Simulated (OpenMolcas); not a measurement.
**Rh⁴⁺ among point charges: CASSCF and CASPT2 levels and susceptibility**

Aim: the splitting of the states of Rh⁴⁺ in the field of 6 point charges, its lowest levels with spin-orbit coupling and its magnetic susceptibility.

The numbers are computed with OpenMolcas 26.06 (state-averaged CASSCF and CASPT2, spin-orbit coupling by RASSI with atomic mean-field integrals), except any that are marked as measured or tabulated.

## 1. The atom as given

- Species: Rh⁴⁺ (rhodium, Z = 45, 41 electrons)
- Basis: ANO-RCC-VDZP [6s5p3d1f], 43 functions
- Scalar Hamiltonian: DKH2, point nucleus
- Inactive shells: 1s 2s 2p 3s 3p 3d 4s 4p
- Active space: 5 electrons in 5 orbitals (4d)
- Some configurations of this space: 4d⁵
- Orbitals: optimised for each spin and parity, averaged over all roots

The outer shells:

4d5
```
4d [↑ ][↑ ][↑ ][↑ ][↑ ]
```

The ion sits among 6 point charges of -1.7 e arranged as a tetragonal octahedron (D4h), 2.05 Å from the ion, with the axial distance 1.845 Å.

The work runs as a chain of OpenMolcas steps in one folder; each step below is one input file. Labels, J, g values, rates, χT and fits are worked out afterwards by a script from the matrices that RASSI stores. The input lists half of the charges; inversion (Group=XYZ) makes the rest.

## 2. One- and two-electron integrals

Contents of a.inp:

```
&GATEWAY
Coord
1

Rh 0.0 0.0 0.0
Basis=ANO-RCC-VDZP
Group=XYZ
NoMove
AngMom=0.0 0.0 0.0
AMFI
XField
3 Angstrom 0
2.050000 0.000000 0.000000 -1.700000
0.000000 2.050000 0.000000 -1.700000
0.000000 0.000000 1.845000 -1.700000
&SEWARD
```

The log of the run:

```text
Basis set label: RH.ANO-RCC...6S5P3D1F.

      Electronic valence basis set:
      ------------------
      Associated Effective Charge  45.000000 au
      Associated Actual Charge     45.000000 au
      Nuclear Model: Point charge

      Shell  nPrim  nBasis  Cartesian Spherical Contaminant
         s      21       6        X
         p      18       5        X
         d      13       3                 X
         f       6       1                 X
                  Relativistic Douglas-Kroll-Hess integrals:
                    - DKH order of Hamiltonian: 2
                    - DKH order of Properties : 0
                  Atomic mean-field integrals
```

## 3. CASSCF: sextets of even parity, 1 root

Contents of a.inp:

```
&RASSCF
FileOrb=start.orb
Symmetry=1
Spin=6
nActEl=5 0 0
Inactive=9 9
Ras2=5 0
CIRoot=1 1 1
SDav=1
CIMx=300
Iter=120 100
PrWF=0.3
OrbListing=Nothing
MaxOrb=0
>>> COPY $Project.JobIph JOB001
```

start.orb holds the contracted functions of the basis, ordered by shell, or the orbitals of the step before.

The log of the run:

```text
Wave function specifications:
      -----------------------------

      Number of closed shell electrons          36
      Number of electrons in active shells       5
      Max number of holes in RAS1 space          0
      Max nr of electrons in RAS3 space          0
      Number of inactive orbitals               18
      Number of active orbitals                  5
      Number of secondary orbitals              20
      Spin quantum number                      2.5
      State symmetry                             1
Orbital specifications:
      -----------------------

      Symmetry species                           1   2
                                                ag  au
      Frozen orbitals                            0   0
      Inactive orbitals                          9   9
      Active orbitals                            5   0
      RAS1 orbitals                              0   0
      RAS2 orbitals                              5   0
      RAS3 orbitals                              0   0
      Secondary orbitals                         7  13
      Deleted orbitals                           0   0
      Number of basis functions                 21  22
      Number of CSFs                             1
      Number of root(s) required                 1
      Iter CI   SX   CI       RASSCF       Energy    max ROT     max BLB   max BLB  Level Ln srch  Step   QN
          iter iter root      energy       change     param      element    value   shift minimum  type update
 Nr of preliminary CI iterations:   1
      Total energies have been shifted. Add                -4000.00 au
        1   1    6    1  -787.37894764    0.00E+00   2.31E-01*  12  19 1  4.88E-01*  0.00   0.00    SX    NO
        2   1    7    1  -787.87629524   -4.97E-01* -1.86E-02    7  13 2  1.68E-01*  0.12   0.00    SX    NO
        3   1    6    1  -787.88915408   -1.29E-02*  1.02E-02   12  19 1  1.58E-02*  0.09   0.00    SX    NO
        4   1    6    1  -787.88980380   -6.50E-04*  2.45E-03    7  13 2  9.38E-03*  0.10   0.00    SX    NO
        5   1    6    1  -787.88986301   -5.92E-05*  7.09E-04    9  15 2 -2.23E-03*  0.10   0.76    QN   YES
        6   1    4    1  -787.88986972   -6.71E-06*  2.54E-05    7  13 2  8.03E-05   0.10   1.01    QN   YES
        7   1    3    1  -787.88986973   -8.51E-09   3.55E-06    8  14 2  1.41E-05   0.10   1.15    QN   YES
      Convergence after  7 iterations
        8   1    3    1  -787.88986973   -1.72E-10   3.55E-06    9  15 2 -4.93E-07   0.10   1.15    QN   YES
      Natural orbitals and occupation numbers for root  1
      sym 1:   1.000000   1.000000   1.000000   1.000000   1.000000
::    RASSCF root number  1 Total energy:  -4787.88986973
```

## 4. CASSCF: quartets of even parity, 24 roots

Contents of a.inp:

```
&RASSCF
FileOrb=start.orb
Symmetry=1
Spin=4
nActEl=5 0 0
Inactive=9 9
Ras2=5 0
CIRoot=24 24 1
SDav=24
CIMx=300
Iter=120 100
PrWF=0.3
OrbListing=Nothing
MaxOrb=0
>>> COPY $Project.JobIph JOB002
```

The log of the run, shortened:

```text
[...]
      Number of active orbitals                  5
[...]
      Spin quantum number                      1.5
[...]
      Active orbitals                            5   0
[...]
      Number of CSFs                            24
      Number of root(s) required                24
[...]
      Convergence after  7 iterations
[...]
      Natural orbitals and occupation numbers for root  1
      sym 1:   0.976857   1.020618   0.111948   1.886471   1.004105
      Natural orbitals and occupation numbers for root  2
      sym 1:   0.976857   1.886471   0.111948   1.020618   1.004105
      Natural orbitals and occupation numbers for root  3
      sym 1:   1.613337   1.000000   0.386663   1.000000   1.000000
::    RASSCF root number  1 Total energy:  -4787.77370479
::    RASSCF root number  2 Total energy:  -4787.77370479
::    RASSCF root number  3 Total energy:  -4787.76664357
[...]
::    RASSCF root number 21 Total energy:  -4787.65281895
::    RASSCF root number 22 Total energy:  -4787.65281895
::    RASSCF root number 23 Total energy:  -4787.64917723
::    RASSCF root number 24 Total energy:  -4787.63346183
```

## 5. Reference wave functions, doublets of even parity, 75 roots

Contents of a.inp:

```
&RASSCF
FileOrb=start.orb
Symmetry=1
Spin=2
nActEl=5 0 0
Inactive=9 9
Ras2=5 0
CIRoot=75 75 1
SDav=75
CIMx=300
Iter=120 100
PrWF=0.3
OrbListing=Nothing
MaxOrb=0
>>> COPY $Project.JobIph JOB003
```

The log of the run, shortened:

```text
[...]
      Number of active orbitals                  5
[...]
      Spin quantum number                      0.5
[...]
      Active orbitals                            5   0
[...]
      Number of CSFs                            75
      Number of root(s) required                75
[...]
      Convergence after  7 iterations
[...]
      Natural orbitals and occupation numbers for root  1
      sym 1:   1.092659   1.801382   0.097961   1.778375   0.229622
      Natural orbitals and occupation numbers for root  2
      sym 1:   1.801382   1.092659   0.097961   1.778375   0.229622
      Natural orbitals and occupation numbers for root  3
      sym 1:   1.679854   1.679854   0.120043   1.157386   0.362863
::    RASSCF root number  1 Total energy:  -4787.72433455
::    RASSCF root number  2 Total energy:  -4787.72433455
::    RASSCF root number  3 Total energy:  -4787.71835942
[...]
::    RASSCF root number 27 Total energy:  -4787.65349891
::    RASSCF root number 28 Total energy:  -4787.64680626
::    RASSCF root number 29 Total energy:  -4787.64546555
::    RASSCF root number 30 Total energy:  -4787.64533212
```

## 6. State interaction with spin-orbit coupling

Contents of a.inp:

```
&RASSI
NrOfJobIphs=3 1 24 75
1
1 2 3 4 5 6 7 8 9 10 11 12 13 14 15 16 17 18 19 20 21 22 23 24
1 2 3 4 5 6 7 8 9 10 11 12 13 14 15 16 17 18 19 20 21 22 23 24 25 26 27
28 29 30 31 32 33 34 35 36 37 38 39 40 41 42 43 44 45 46 47 48 49 50 51
52 53 54 55 56 57 58 59 60 61 62 63 64 65 66 67 68 69 70 71 72 73 74 75
IphNames
JOB001
JOB002
JOB003
EJob
SpinOrbit
DIPRint=1.0
SOCoupling=1000.0
Subsets=2
Property=9
'ANGMOM' 1 'ANGMOM' 2 'ANGMOM' 3 'MLTPL  1' 1 'MLTPL  1' 2 'MLTPL  1' 3
'AMFI' 1 'AMFI' 2 'AMFI' 3
SOProperty=3
'ANGMOM' 1 'ANGMOM' 2 'ANGMOM' 3
```

The log of the run, shortened:

```text
SPIN-FREE ENERGIES:
  (Shifted by EMIN (a.u.) =      -4787.8898697277)
 SF State       Relative EMIN(au)   Rel lowest level(eV)    D:o, cm**(-1)      L_eff
     1             0.0000000000        0.0000000000              0.0000         0.0
     2             0.1161649370        3.1610089698          25495.2567         3.3
     3             0.1161649370        3.1610089698          25495.2567         3.3
     4             0.1232261580        3.3531545810          27045.0156         3.7
     5             0.1235345459        3.3615462424          27112.6989         3.4
     6             0.1349025870        3.6708864012          29607.6956         4.0
     7             0.1349924131        3.6733306942          29627.4101         4.0
     8             0.1349924131        3.6733306942          29627.4101         4.0
     9             0.1377548262        3.7484997829          30233.6897         4.0
    10             0.1382529337        3.7620539782          30343.0117         4.0
[...]
Eigenvalues of complex Hamiltonian:
   -----------------------------------
  (Shifted by EMIN (a.u.) =      -4787.8898697277)
 SO State       Relative EMIN(au)   Rel lowest level(eV)    D:o, cm**(-1)     J-value
     1            -0.0017874829        0.0000000000              0.0000         1.2
     2            -0.0017874829        0.0000000000              0.0000         1.2
     3            -0.0017533194        0.0009296363              7.4980         2.1
     4            -0.0017533194        0.0009296363              7.4980         2.1
     5            -0.0017332972        0.0014744698             11.8924         2.5
     6            -0.0017332972        0.0014744698             11.8924         2.5
     7             0.1116012168        3.0854637046          24885.9431         3.3
     8             0.1116012168        3.0854637046          24885.9431         3.3
     9             0.1118232700        3.0915060783          24934.6781         3.5
    10             0.1118232700        3.0915060783          24934.6781         3.5
    11             0.1141546789        3.1549469488          25446.3632         3.6
[...]
```

These steps: 39 s of run time, 1 thread, shared host.

Spin-free states, with their symmetry labels:

```
state  degeneracy  E (cm-1)  free-ion L (%)
  6A1           1         0         S (100)
   4E           2     25495          G (67)
  4B2           1     27045          G (76)
  4A2           1     27113          G (73)
  4B1           1     29608          G (96)
   4E           2     29627          G (97)
  4A1           1     30234         G (100)
  4A1           1     30343         G (100)
  4B2           1     34431          D (75)
   4E           2     35587          D (72)
  4B1           1     36136          D (93)
   2E           2     36331          I (51)
  4A1           1     37415         D (100)
  2B2           1     37642          I (59)
  4A2           1     38153          P (74)
  2B1           1     39747          I (74)
   2E           2     39783          I (72)
   4E           2     40043          P (57)
  2A2           1     40591          I (80)
   2E           2     40687          I (76)
  2A1           1     41285          I (77)
  2B2           1     41715          I (82)
  2B1           1     42326          I (90)
  2A1           1     43182          I (99)
```

With spin-orbit coupling:

| E (cm-1) | Degeneracy | Label | 2S+1 | g |
| --- | --- | --- | --- | --- |
| 0.0 | 2 | E3/2 | 6 | 0.10 0.10 9.98 |
| 7.5 | 2 | E3/2 | 6 | 0.10 0.10 5.99 |
| 11.9 | 2 | E1/2 | 6 | 2.00 5.99 5.99 |
| 24886 | 2 | E3/2 | 4 | 1.96 3.54 3.54 |
| 24935 | 2 | E3/2 | 4 | 1.70 3.98 3.98 |
| 25446 | 2 | E1/2 | 4 | 0.11 1.03 1.03 |
| 26028 | 2 | E1/2 | 4 | 0.94 0.94 4.07 |
| 26572 | 2 | E3/2 | 4 | 0.60 0.60 1.43 |
| 26748 | 2 | E1/2 | 4 | 0.33 0.33 6.40 |
| 27085 | 2 | E3/2 | 4 | 1.00 1.63 1.63 |
| 27131 | 2 | E1/2 | 4 | 0.58 3.50 3.50 |
| 29286 | 2 | E3/2 | 4 | 1.38 2.23 2.23 |
| 29633 | 2 | E3/2 | 4 | 0.08 1.34 1.34 |
| 29648 | 2 | E1/2 | 4 | 0.17 2.36 2.36 |
| 29694 | 2 | E1/2 | 4 | 3.78 3.78 4.14 |
| 29727 | 2 | E3/2 | 4 | 2.02 2.02 3.08 |
| 29766 | 2 | E1/2 | 4 | 1.27 1.27 4.20 |
| 30083 | 2 | E3/2 | 4 | 0.20 0.20 6.04 |
| 30217 | 2 | E1/2 | 4 | 1.92 3.41 3.41 |
| 30375 | 2 | E1/2 | 4 | 1.84 4.21 4.21 |
| 30385 | 2 | E3/2 | 4 | 0.11 0.11 5.48 |
| 33469 | 2 | E3/2 | 4 | 2.99 2.99 4.33 |
| 34300 | 2 | E1/2 | 4 | 0.12 0.12 6.35 |
| 34338 | 2 | E3/2 | 4 | 0.56 2.51 2.51 |

The table of states holds 24 of 76 computed; the rest, higher up, is left out. Principal g values are given for doublets only; a zero marks a field direction without first-order Zeeman splitting.

Powder χT (cm³ K/mol): 3.57 at 2 K, 4.01 at 5 K, 4.25 at 10 K, 4.33 at 20 K, 4.36 at 50 K, 4.36 at 100 K, 4.37 at 150 K, 4.37 at 200 K, 4.37 at 250 K, 4.37 at 300 K.

Orbitals of the lowest block (energies include the constant potential of the surroundings):

| shell | space | energy (hartree) | mean occupation | ⟨r²⟩ (bohr²) |
| --- | --- | --- | --- | --- |
| 1s | inactive | -856.6722 | 2.000 | 0.00140 |
| 2s | inactive | -126.5754 | 2.000 | 0.0236 |
| 2p | inactive | -113.1828 | 6.000 | 0.0187 |
| 3s | inactive | -23.2931 | 2.000 | 0.173 |
| 3p | inactive | -18.7626 | 6.000 | 0.175 |
| 3d | inactive | -11.4965 | 10.000 | 0.163 |
| 4s | inactive | -2.9030 | 2.000 | 1.08 |
| 4p | inactive | -1.4918 | 6.000 | 1.28 |
| 4d | RAS2 |  | 5.000 | 1.99 |

(Continued in part 2 of 2.)

Time and hardware: of two timed runs behind this, the shorter needed 11 s of wall time and the longer 39 s, on one thread (processor not recorded).
